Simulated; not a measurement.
Molecular dynamics of Li₇Be₈H₂₄, charge -1

Input:

```yaml
crystal:
  lattice:
    - [0.0, 6.362293, 4.454504]
    - [4.581461, 0.0, 4.454504]
    - [4.581461, 6.362293, 0.0]
  atoms:
    - { symbol: Li, position: [0.39485, 0.09485, 0.35515] }
    - { symbol: Li, position: [0.59485, 0.39485, 0.65515] }
    - { symbol: Li, position: [0.90515, 0.10515, 0.84485] }
    - { symbol: Li, position: [0.10515, 0.40515, 0.14485] }
    - { symbol: Be, position: [0.25, 0.25, 0.75] }
    - { symbol: Be, position: [0.75, 0.25, 0.25] }
    - { symbol: Be, position: [0.0, 0.0, 0.5] }
    - { symbol: Be, position: [0.5, 0.0, 0.0] }
    - { symbol: H, position: [0.2728, 0.0167, 0.6916] }
    - { symbol: H, position: [0.0167, 0.7728, 0.0189] }
    - { symbol: H, position: [0.2689, 0.9416, 0.2667] }
    - { symbol: H, position: [0.4416, 0.2689, 0.0228] }
    - { symbol: H, position: [0.2272, 0.4833, 0.8084] }
    - { symbol: H, position: [0.4833, 0.7272, 0.4811] }
    - { symbol: H, position: [0.2311, 0.5584, 0.2333] }
    - { symbol: H, position: [0.0584, 0.2311, 0.4772] }
    - { symbol: H, position: [0.8485, 0.582, 0.4015] }
    - { symbol: H, position: [0.582, 0.3485, 0.168] }
    - { symbol: H, position: [0.918, 0.1515, 0.332] }
    - { symbol: H, position: [0.6515, 0.918, 0.0985] }
    - { symbol: Li, position: [0.09485, 0.89485, 0.15515] }
    - { symbol: Li, position: [0.40515, 0.60515, 0.34485] }
    - { symbol: Li, position: [0.60515, 0.90515, 0.64485] }
    - { symbol: Be, position: [0.75, 0.75, 0.25] }
    - { symbol: Be, position: [0.25, 0.75, 0.75] }
    - { symbol: Be, position: [0.5, 0.5, 0.0] }
    - { symbol: Be, position: [0.0, 0.5, 0.5] }
    - { symbol: H, position: [0.7728, 0.5167, 0.1916] }
    - { symbol: H, position: [0.5167, 0.2728, 0.5189] }
    - { symbol: H, position: [0.7689, 0.4416, 0.7667] }
    - { symbol: H, position: [0.9416, 0.7689, 0.5228] }
    - { symbol: H, position: [0.7272, 0.9833, 0.3084] }
    - { symbol: H, position: [0.9833, 0.2272, 0.9811] }
    - { symbol: H, position: [0.7311, 0.0584, 0.7333] }
    - { symbol: H, position: [0.5584, 0.7311, 0.9772] }
    - { symbol: H, position: [0.3485, 0.082, 0.9015] }
    - { symbol: H, position: [0.082, 0.8485, 0.668] }
    - { symbol: H, position: [0.418, 0.6515, 0.832] }
    - { symbol: H, position: [0.1515, 0.418, 0.5985] }
total_charge: -1
basis:
  ecutwfc: 420.0
kpoints:
  mp_grid: { grid: [2, 2, 2] }
hamiltonian:
  xc: pbe
  dispersion: d3bj
scf:
  occupations: { method: fermi_dirac, width: 0.05 }
  lower_state_search: "off"
md:
  timestep: 0.5
  n_steps: 120
  ensemble: nvt_langevin
  temperature: 700.0
  initial_velocities: maxwell_boltzmann
  seed: 199199
  friction: 0.01
```

Launched with:

```bash
$ dft run input.yaml --threads 1 --pin off --max-ram 3072MiB --backend cpu --events-out ev --progress --plain --runs-dir out
```

It starts from an unrelaxed structure (largest force component 0.40 eV/Å).

Output, in part (step lines):

```
md step     0: t =     0.00 fs  T =   682.1 K  F+E_penalty+E_count = -2561.44656795 eV  E_kin = 3.438316 eV  (7 SCF iters)
md step     1: t =     0.50 fs  T =   688.1 K  F+E_penalty+E_count = -2561.42343266 eV  E_kin = 3.468862 eV  (6 SCF iters)
md step     2: t =     1.00 fs  T =   679.7 K  F+E_penalty+E_count = -2561.35983551 eV  E_kin = 3.426496 eV  (6 SCF iters)
md step     3: t =     1.50 fs  T =   674.8 K  F+E_penalty+E_count = -2561.25844684 eV  E_kin = 3.401536 eV  (6 SCF iters)
md step     4: t =     2.00 fs  T =   639.6 K  F+E_penalty+E_count = -2561.12094073 eV  E_kin = 3.224267 eV  (6 SCF iters)
md step     5: t =     2.50 fs  T =   634.9 K  F+E_penalty+E_count = -2560.95208344 eV  E_kin = 3.200511 eV  (4 SCF iters)
md step     6: t =     3.00 fs  T =   597.2 K  F+E_penalty+E_count = -2560.75923061 eV  E_kin = 3.010525 eV  (4 SCF iters)
md step     7: t =     3.50 fs  T =   565.8 K  F+E_penalty+E_count = -2560.55133484 eV  E_kin = 2.852347 eV  (4 SCF iters)
[... lines left out ...]
```

The steps, from the saved trajectory:

| time (fs) | T (K) | potential energy less start (eV) |
| --- | --- | --- |
| 0.0 | 682 | 0.000 |
| 2.0 | 640 | 0.326 |
| 4.0 | 518 | 1.106 |
| 6.0 | 414 | 1.789 |
| 8.0 | 337 | 2.005 |
| 10.0 | 397 | 1.954 |
| 12.0 | 398 | 1.918 |
| 14.0 | 421 | 2.013 |
| 16.0 | 424 | 2.027 |
| 18.0 | 521 | 1.789 |
| 20.0 | 541 | 1.717 |
| 22.0 | 475 | 1.988 |
| 24.0 | 460 | 2.335 |
| 26.0 | 433 | 2.514 |
| 28.0 | 436 | 2.495 |
| 30.0 | 470 | 2.384 |
| 32.0 | 458 | 2.408 |
| 34.0 | 444 | 2.492 |
| 36.0 | 483 | 2.371 |
| 38.0 | 511 | 2.174 |
| 40.0 | 518 | 2.175 |
| 42.0 | 470 | 2.430 |
| 44.0 | 424 | 2.709 |
| 46.0 | 422 | 2.825 |
| 48.0 | 442 | 2.761 |
| 50.0 | 456 | 2.666 |
| 52.0 | 480 | 2.623 |
| 54.0 | 501 | 2.570 |
| 56.0 | 580 | 2.503 |
| 58.0 | 587 | 2.599 |
| 60.0 | 545 | 2.885 |

The run went to its last step. The mean temperature of the second half is 31 % below the set value. A run of 0.06 ps of so small a system gives no equilibrium averages. Limits of this set-up: coarse k mesh, charged cell in a uniform background, uncorrected.

Mean squared displacements from the first frame to the last, about the centre of mass: Li 0.17 Å², Be 0.11 Å², H 0.11 Å².

Last frame:

```xyz
39
Lattice="0.0000 6.3623 4.4545 4.5815 0.0000 4.4545 4.5815 6.3623 0.0000" Properties=species:S:1:pos:R:3
Li 2.214 4.847 2.449
Li 5.020 8.196 4.164
Li 4.356 10.810 4.477
Li 2.585 2.030 2.409
Be 4.950 6.158 2.333
Be 2.031 6.300 4.799
Be 2.050 3.154 -0.178
Be -0.085 3.269 2.219
H 3.098 5.916 1.369
H 4.044 0.028 3.542
H 5.522 3.463 5.183
H 1.445 3.124 3.532
H 6.179 6.553 3.212
H 5.335 6.142 5.682
H 3.804 3.175 3.680
H 3.283 3.448 1.207
H 4.193 7.862 6.348
H 2.162 4.832 4.434
H 1.910 7.877 5.032
H 4.998 4.617 7.068
Li 4.830 1.664 4.046
Li 4.274 5.162 4.547
Li 7.283 7.463 6.416
Be 4.463 6.511 6.561
Be 7.169 6.140 4.362
Be 2.386 3.160 4.711
Be 4.744 3.548 2.309
H 3.305 5.995 5.736
H 4.127 6.614 3.464
H 5.552 9.790 5.415
H 5.912 9.110 7.281
H 6.421 6.417 7.922
H 5.222 12.331 5.383
H 3.750 9.392 3.526
H 7.750 9.653 5.875
H 4.579 8.196 2.000
H 7.067 4.607 4.202
H 7.003 7.726 4.732
H 5.074 4.872 2.843
```

Time of the run: 6.5 min on 1 thread of Arm Neoverse V2, with other jobs on the host, peak memory 0.6 GiB.
